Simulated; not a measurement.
**CHBGa (quartet): one geometry, many settings at a displaced geometry (v1)**

Aim: run CHBGa (quartet) at one geometry under a spread of methods and options, and see what each costs and gives.

Program: an electronic-structure code, Gaussian basis. Level of theory: the settings change from run to run. These are calculated values, not measurements.

25 further runs of the same task are left out: 2 for a known fault of the program, 13 that didn't finish, 10 set aside as unsound or not needed.

### 1 The system

The geometry is a PBE0/def2-TZVP stationary point (not a proven minimum) with its atoms shifted at random (size 0.040 Å). No spin-orbit coupling is included. The filled d shell of Ga may be among the frozen orbitals whatever the setting's name suggests; the logs give the count.

4 atoms, charge 0, spin multiplicity 4.

Atoms are counted from 1 here; the program's logs count them from 0.

Bond lengths: B1–C2 1.398 Å, B1–Ga3 2.354 Å, C2–Ga3 1.949 Å, C2–H4 1.074 Å. Angles: C2–B1–Ga3 55.8°, B1–C2–Ga3 87.8°, B1–C2–H4 145.4°, Ga3–C2–H4 126.7°, B1–Ga3–C2 36.4°.

Geometry (Å):

```csv
atom,x (Å),y (Å),z (Å)
B1,-0.0344,-0.8722,1.6557
C2,-0.0353,0.4966,1.3721
Ga3,0.0127,0.0282,-0.5189
H4,-0.0901,1.4851,1.7878
```

### 2 CCSD on UHF/cc-pVDZ

in.yaml

```yaml
crystal:
  periodic: [false, false, false]
  atoms:
    - {symbol: B, position_ang: [-0.034419, -0.872161, 1.655676]}
    - {symbol: C, position_ang: [-0.035252, 0.496629, 1.372130]}
    - {symbol: Ga, position_ang: [0.012712, 0.028214, -0.518935]}
    - {symbol: H, position_ang: [-0.090065, 1.485089, 1.787758]}
basis:
  gaussian: {orbitals: cc-pVDZ}
magnetization: {spin_polarized: true, initial_magnetization: 3}
correlation: {method: ccsd, electrons: outside_noble_gas}
```

Run with:

```console
dft run in.yaml --threads 1 --pin off --events-out ev --progress --plain --max-ram 2393MiB
```

What it wrote:

```text
Functional definition: HF
  name "HF"
  cite "Fock, Z. Phys. 61, 126 (1930) doi:10.1007/BF01340294"
  parent pbe
  exchange = exact_x
  correlation = 0
633 factors; integrals over basis functions are off by at most 1.3e-3 eV
mean field evaluation 1: about -54043.2538 eV, gradient 2.0e1 eV
mean field evaluation 2: about -54043.3569 eV, gradient 2.0e1 eV
mean field evaluation 4: about -54046.4118 eV, gradient 3.4e0 eV
mean field evaluation 8: about -54046.6977 eV, gradient 5.9e-1 eV
mean field evaluation 16: about -54046.7473 eV, gradient 2.8e-6 eV
mean field evaluation 32: about -54046.5744 eV, gradient 1.6e0 eV
mean field evaluation 64: about -54042.7445 eV, gradient 1.2e1 eV
mean field evaluation 96: about -54040.6470 eV, gradient 1.4e1 eV
mean field evaluation 128: about -54046.0061 eV, gradient 1.1e-3 eV
mean field evaluation 160: about -54045.4208 eV, gradient 3.9e-2 eV
mean field evaluation 192: about -54045.4662 eV, gradient 5.7e-4 eV
mean field evaluation 224: about -54044.0902 eV, gradient 1.4e-1 eV
mean field evaluation 256: about -54044.6243 eV, gradient 2.0e0 eV
mean field evaluation 288: about -54041.1441 eV, gradient 1.1e1 eV
mean field -54046.74728467 eV, -1986.1813285106 hartree, gradient 6.5e-6 eV, S^2 3.820386; 11 other end points of the search recorded, 0 dependent functions left out
determinant -54046.74728467 eV, -1986.1813285106 hartree, with singles and doubles -54053.35151606 eV, -1986.4240295376 hartree
determinant -54046.00608919 eV, -1986.1540900790 hartree, with singles and doubles -54052.24340694 eV, -1986.3833072784 hartree
determinant -54045.46620256 eV, -1986.1342496113 hartree, with singles and doubles -54051.83956752 eV, -1986.3684664535 hartree
determinant -54045.42088538 eV, -1986.1325842357 hartree, with singles and doubles -54051.94927657 eV, -1986.3724981868 hartree
16 core orbitals not correlated: weight in the atoms' cores, before any rotation towards them, 0.993 or more for the frozen orbitals, at most 0.007 for the correlated occupied ones
reference -54046.74728467 eV, -1986.1813285106 hartree; 7, 4 occupied and 37, 40 virtual orbitals, 633 factors
second order -5.97422482 eV of doubles, -0.00000000 eV of singles
cycle   1  -6.60481626 eV  change   -5.8e-4 eV  update   2.0e-3
cycle   2  -6.60543851 eV  change   -6.2e-4 eV  update   1.4e-3
cycle   3  -6.60540431 eV  change    3.4e-5 eV  update   7.3e-4
cycle   4  -6.60558013 eV  change   -1.8e-4 eV  update   3.4e-4
cycle   5  -6.60623314 eV  change   -6.5e-4 eV  update   1.2e-4
cycle   6  -6.60632373 eV  change   -9.1e-5 eV  update   6.1e-5
cycle   7  -6.60628493 eV  change    3.9e-5 eV  update   4.4e-5
cycle   8  -6.60627196 eV  change    1.3e-5 eV  update   2.8e-5
cycle   9  -6.60626912 eV  change    2.8e-6 eV  update   1.7e-5
cycle  10  -6.60627653 eV  change   -7.4e-6 eV  update   8.4e-6
Total energy: -54053.35356120 eV, -1986.4241046950 hartree
```

Run time: 49 s. Hardware: 1 thread of Intel Xeon at 2.50GHz, shared host.

From the report: ⟨S²⟩ of the determinant 3.820 (pure quartet: 3.75); correlation -6.6063 eV; T1 0.031; largest double amplitude 0.08.

### 3 BCCD/cc-pVDZ

Changes to in.yaml since step 2:

```diff
@@ -8,4 +8,7 @@
 basis:
-  gaussian: {orbitals: cc-pVDZ}
+  gaussian: {orbitals: cc-pVDZ, point_charges: [{charge: 1.00, position_ang: [3.488, 0.404, -0.361]}]}
 magnetization: {spin_polarized: true, initial_magnetization: 3}
-correlation: {method: ccsd, electrons: outside_noble_gas}
+hamiltonian: {xc: {name: PBE0}}
+correlation: {method: bccd, electrons: outside_noble_gas}
+accuracy: high
+output: {forces: true}
```

The command is unchanged.

What it wrote:

```text
Functional definition: PBE0
  name "PBE0"
  cite "Adamo & Barone, J. Chem. Phys. 110, 6158 (1999) doi:10.1063/1.478522"
  cite "Perdew, Burke & Ernzerhof, Phys. Rev. Lett. 77, 3865 (1996) doi:10.1103/PhysRevLett.77.3865"
  parent pbe
  parameter a = 0.25
  parameter kappa = 0.804
  parameter beta = 0.06672455060314922
  exchange = (1 - a)*pbe_x(kappa = kappa, mu = beta*pi^2/3) + a*exact_x
  correlation = pbe_c(beta = beta)
1315 factors; integrals over basis functions are off by at most 4.4e-9 eV
mean field evaluation 1: about -54083.3344 eV, gradient 3.8e1 eV
mean field evaluation 2: about -54083.4557 eV, gradient 3.8e1 eV
mean field evaluation 4: about -54090.8591 eV, gradient 1.1e1 eV
mean field evaluation 8: about -54092.1108 eV, gradient 3.2e-1 eV
mean field evaluation 16: about -54092.1130 eV, gradient 5.8e-3 eV
mean field evaluation 32: about -54092.1130 eV, gradient 3.0e-6 eV
mean field evaluation 64: about -54086.7354 eV, gradient 2.5e1 eV
mean field -54092.11296615 eV, -1987.8484865550 hartree, gradient 6.6e-8 eV, S^2 3.763070; 6 other end points of the search recorded, 0 dependent functions left out
16 core orbitals not correlated: weight in the atoms' cores, before any rotation towards them, 0.991 or more for the frozen orbitals, at most 0.007 for the correlated occupied ones
reference -54046.40884098 eV, -1986.1688909342 hartree; 7, 4 occupied and 37, 40 virtual orbitals, 1315 factors
second order -6.37996971 eV of doubles, -0.19661296 eV of singles
cycle   1  -6.62018775 eV  change   -4.8e-2 eV  update   8.3e-2
cycle   2  -6.82912091 eV  change   -2.1e-1 eV  update   2.8e-2
cycle   3  -6.88970839 eV  change   -6.1e-2 eV  update   1.5e-2
cycle   4  -6.89115133 eV  change   -1.4e-3 eV  update   7.5e-3
cycle   5  -6.89180682 eV  change   -6.6e-4 eV  update   4.8e-3
cycle   6  -6.89067966 eV  change    1.1e-3 eV  update   2.6e-3
cycle   7  -6.89018571 eV  change    4.9e-4 eV  update   1.3e-3
cycle   8  -6.89002745 eV  change    1.6e-4 eV  update   7.0e-4
cycle   9  -6.88978219 eV  change    2.5e-4 eV  update   4.2e-4
cycle  10  -6.88959360 eV  change    1.9e-4 eV  update   2.8e-4
cycle  11  -6.88968105 eV  change   -8.7e-5 eV  update   1.8e-4
cycle  12  -6.88965079 eV  change    3.0e-5 eV  update   1.2e-4
cycle  13  -6.88968967 eV  change   -3.9e-5 eV  update   6.5e-5
cycle  14  -6.88968112 eV  change    8.6e-6 eV  update   3.6e-5
cycle  15  -6.88968139 eV  change   -2.7e-7 eV  update   2.0e-5
cycle  16  -6.88968934 eV  change   -8.0e-6 eV  update   1.1e-5
cycle  17  -6.88968917 eV  change    1.8e-7 eV  update   6.1e-6
cycle  18  -6.88968962 eV  change   -4.5e-7 eV  update   3.9e-6
cycle  19  -6.88968923 eV  change    3.9e-7 eV  update   2.2e-6
cycle  20  -6.88968926 eV  change   -3.2e-8 eV  update   1.3e-6
cycle  21  -6.88968921 eV  change    5.5e-8 eV  update   9.1e-7
cycle  22  -6.88968918 eV  change    2.2e-8 eV  update   6.6e-7
cycle  23  -6.88968901 eV  change    1.8e-7 eV  update   4.5e-7
cycle  24  -6.88968901 eV  change   -2.8e-9 eV  update   2.8e-7
cycle  25  -6.88968905 eV  change   -3.9e-8 eV  update   1.9e-7
cycle  26  -6.88968904 eV  change    3.5e-9 eV  update   1.3e-7
cycle  27  -6.88968904 eV  change    3.1e-9 eV  update   1.0e-7
cycle  28  -6.88968904 eV  change    1.5e-9 eV  update   7.1e-8
cycle  29  -6.88968905 eV  change   -1.2e-8 eV  update   5.6e-8
cycle  30  -6.88968903 eV  change    1.6e-8 eV  update   4.3e-8
cycle  31  -6.88968905 eV  change   -1.4e-8 eV  update   3.3e-8
cycle  32  -6.88968899 eV  change    5.8e-8 eV  update   1.4e-7
cycle  33  -6.88968898 eV  change    1.2e-8 eV  update   5.8e-8
cycle  34  -6.88968898 eV  change    1.3e-9 eV  update   2.8e-8
cycle  35  -6.88968898 eV  change   4.2e-10 eV  update   1.6e-8
cycle  36  -6.88968898 eV  change   -1.4e-9 eV  update   1.0e-8
cycle  37  -6.88968898 eV  change   -1.5e-9 eV  update   6.8e-9
cycle  38  -6.88968898 eV  change  -4.9e-10 eV  update   4.1e-9
cycle  39  -6.88968898 eV  change  -2.5e-10 eV  update   2.5e-9
cycle  40  -6.88968898 eV  change  -2.2e-10 eV  update   1.6e-9
cycle  41  -6.88968898 eV  change  -4.6e-12 eV  update  9.1e-10
the calculation of the forces begins
mean field evaluation 96: about -54046.2989 eV, gradient 9.8e0 eV
Total energy: -54053.29852996 eV, -1986.4220823343 hartree
Atom 0 at    -0.034419    -0.872161     1.655676 Å, force     0.010453    -1.673342     0.211494 eV/Å
Atom 1 at    -0.035252     0.496629     1.372130 Å, force     0.211456     1.183129    -0.455957 eV/Å
Atom 2 at     0.012712     0.028214    -0.518935 Å, force     0.025696    -0.190815    -0.217728 eV/Å
Atom 3 at    -0.090065     1.485089     1.787758 Å, force    -0.009969     0.671613     0.351047 eV/Å
Dipole moment:    -0.456468     0.039665    -0.112011 e Å
```

Run time: 96 s. Hardware: 1 thread of Intel Xeon at 2.50GHz, shared host; peak memory 0.45 GiB.

From the report: ⟨S²⟩ of the determinant 3.763 (pure quartet: 3.75); correlation -6.8897 eV; largest double amplitude 0.08.

### 4 HF/6-31G

in.yaml

```yaml
crystal:
  periodic: [false, false, false]
  atoms:
    - {symbol: B, position_ang: [-0.034419, -0.872161, 1.655676]}
    - {symbol: C, position_ang: [-0.035252, 0.496629, 1.372130]}
    - {symbol: Ga, position_ang: [0.012712, 0.028214, -0.518935]}
    - {symbol: H, position_ang: [-0.090065, 1.485089, 1.787758]}
basis:
  gaussian: {orbitals: 6-31G}
magnetization: {spin_polarized: true, initial_magnetization: 3}
hamiltonian: {xc: hf}
accuracy: high
output: {forces: true, orbitals: {seedname: orbitals}}
```

Same command.

What it wrote:

```text
Functional definition: HF
  name "HF"
  cite "Fock, Z. Phys. 61, 126 (1930) doi:10.1007/BF01340294"
  parent pbe
  exchange = exact_x
  correlation = 0
984 factors; integrals over basis functions are off by at most 4.7e-9 eV
mean field evaluation 1: about -54035.2061 eV, gradient 1.7e1 eV
mean field evaluation 2: about -54035.2604 eV, gradient 1.7e1 eV
mean field evaluation 4: about -54037.7422 eV, gradient 3.3e0 eV
mean field evaluation 8: about -54038.0616 eV, gradient 5.0e-1 eV
mean field evaluation 16: about -54038.0993 eV, gradient 2.3e-5 eV
mean field evaluation 32: about -54036.6766 eV, gradient 3.3e0 eV
mean field evaluation 64: about -54033.5598 eV, gradient 2.8e0 eV
mean field evaluation 96: about -54035.9424 eV, gradient 1.5e0 eV
mean field evaluation 128: about -54037.9772 eV, gradient 2.0e0 eV
mean field -54038.09933631 eV, -1985.8635222702 hartree, gradient 2.7e-8 eV, S^2 3.850233; 4 other end points of the search recorded, 0 dependent functions left out
the calculation of the forces begins
reference -54038.09933631 eV, -1985.8635222702 hartree; 23, 20 occupied and 26, 29 virtual orbitals, 984 factors
Total energy: -54038.09933631 eV, -1985.8635222702 hartree
Atom 0 at    -0.034419    -0.872161     1.655676 Å, force     0.008064    -0.185949     0.491253 eV/Å
Atom 1 at    -0.035252     0.496629     1.372130 Å, force    -0.071675     0.312603    -0.289538 eV/Å
Atom 2 at     0.012712     0.028214    -0.518935 Å, force     0.014433     0.233745    -0.155996 eV/Å
Atom 3 at    -0.090065     1.485089     1.787758 Å, force     0.049178    -0.360399    -0.045720 eV/Å
Dipole moment:    -0.000525     0.000779    -0.327578 e Å
```

Wall time 15 s (1 thread of Intel Xeon at 2.50GHz, shared host).

From the report: ⟨S²⟩ of the determinant 3.850 (pure quartet: 3.75).

### 5 MP2 on UHF/cc-pVDZ

Changes to in.yaml since step 4:

```diff
@@ -8,6 +8,4 @@
 basis:
-  gaussian: {orbitals: 6-31G}
+  gaussian: {orbitals: cc-pVDZ}
 magnetization: {spin_polarized: true, initial_magnetization: 3}
-hamiltonian: {xc: hf}
-accuracy: high
-output: {forces: true, orbitals: {seedname: orbitals}}
+correlation: {method: mp2, electrons: outside_noble_gas}
```

Launched as before.

What it wrote:

```text
Functional definition: HF
  name "HF"
  cite "Fock, Z. Phys. 61, 126 (1930) doi:10.1007/BF01340294"
  parent pbe
  exchange = exact_x
  correlation = 0
633 factors; integrals over basis functions are off by at most 1.3e-3 eV
mean field evaluation 1: about -54043.2538 eV, gradient 2.0e1 eV
mean field evaluation 2: about -54043.3569 eV, gradient 2.0e1 eV
mean field evaluation 4: about -54046.4118 eV, gradient 3.4e0 eV
mean field evaluation 8: about -54046.6977 eV, gradient 5.9e-1 eV
mean field evaluation 16: about -54046.7473 eV, gradient 2.8e-6 eV
mean field evaluation 32: about -54046.7230 eV, gradient 7.5e-1 eV
mean field evaluation 64: about -54046.7353 eV, gradient 5.0e-1 eV
mean field -54046.74728467 eV, -1986.1813285106 hartree, gradient 6.5e-6 eV, S^2 3.820386; 8 other end points of the search recorded, 0 dependent functions left out
16 core orbitals not correlated: weight in the atoms' cores, before any rotation towards them, 0.993 or more for the frozen orbitals, at most 0.007 for the correlated occupied ones
reference -54046.74728467 eV, -1986.1813285106 hartree; 7, 4 occupied and 37, 40 virtual orbitals, 633 factors
second order -5.97422482 eV of doubles, -0.00000000 eV of singles
Total energy: -54052.72150949 eV, -1986.4008772232 hartree
```

Run time: 12 s. Hardware: 1 thread of Intel Xeon at 2.50GHz, shared host.

From the report: ⟨S²⟩ of the determinant 3.820 (pure quartet: 3.75).

### 6 The runs in one table

Where basis and cores are those of an earlier UCCSDT(Q)/cc-pVDZ run (-54053.7827 eV), and the state is the same kind, the miss against it is given.

| level | correlated | functions | energy (eV) | from UCCSDT(Q) (meV) | time |
| --- | --- | --- | --- | --- | --- |
| CCSD on UHF/cc-pVDZ | outside noble gas | 60 | -54053.3536 | 429.1 | 49 s |
| BCCD/cc-pVDZ (beside a point charge, on PBE0 orbitals) | outside noble gas | 60 | -54053.2985 |  | 96 s |
| HF/6-31G |  | 49 | -54038.0993 |  | 15 s |
| MP2 on UHF/cc-pVDZ | outside noble gas | 60 | -54052.7215 | 1061.1 | 12 s |

### 7 Outcome

| quantity | value |
| --- | --- |
| runs | 4 |
| quickest | MP2 on UHF/cc-pVDZ, 12 s |
| slowest | BCCD/cc-pVDZ (beside a point charge, on PBE0 orbitals), 96 s |

Total energies in different bases, with other cores or another treatment of relativity can't be set against each other. BCCD/cc-pVDZ (beside a point charge, on PBE0 orbitals) took 8 times as long as MP2 on UHF/cc-pVDZ; the jobs differ in more than the method. Among the correlated runs with a miss given, it spans +429 to +1061 meV.
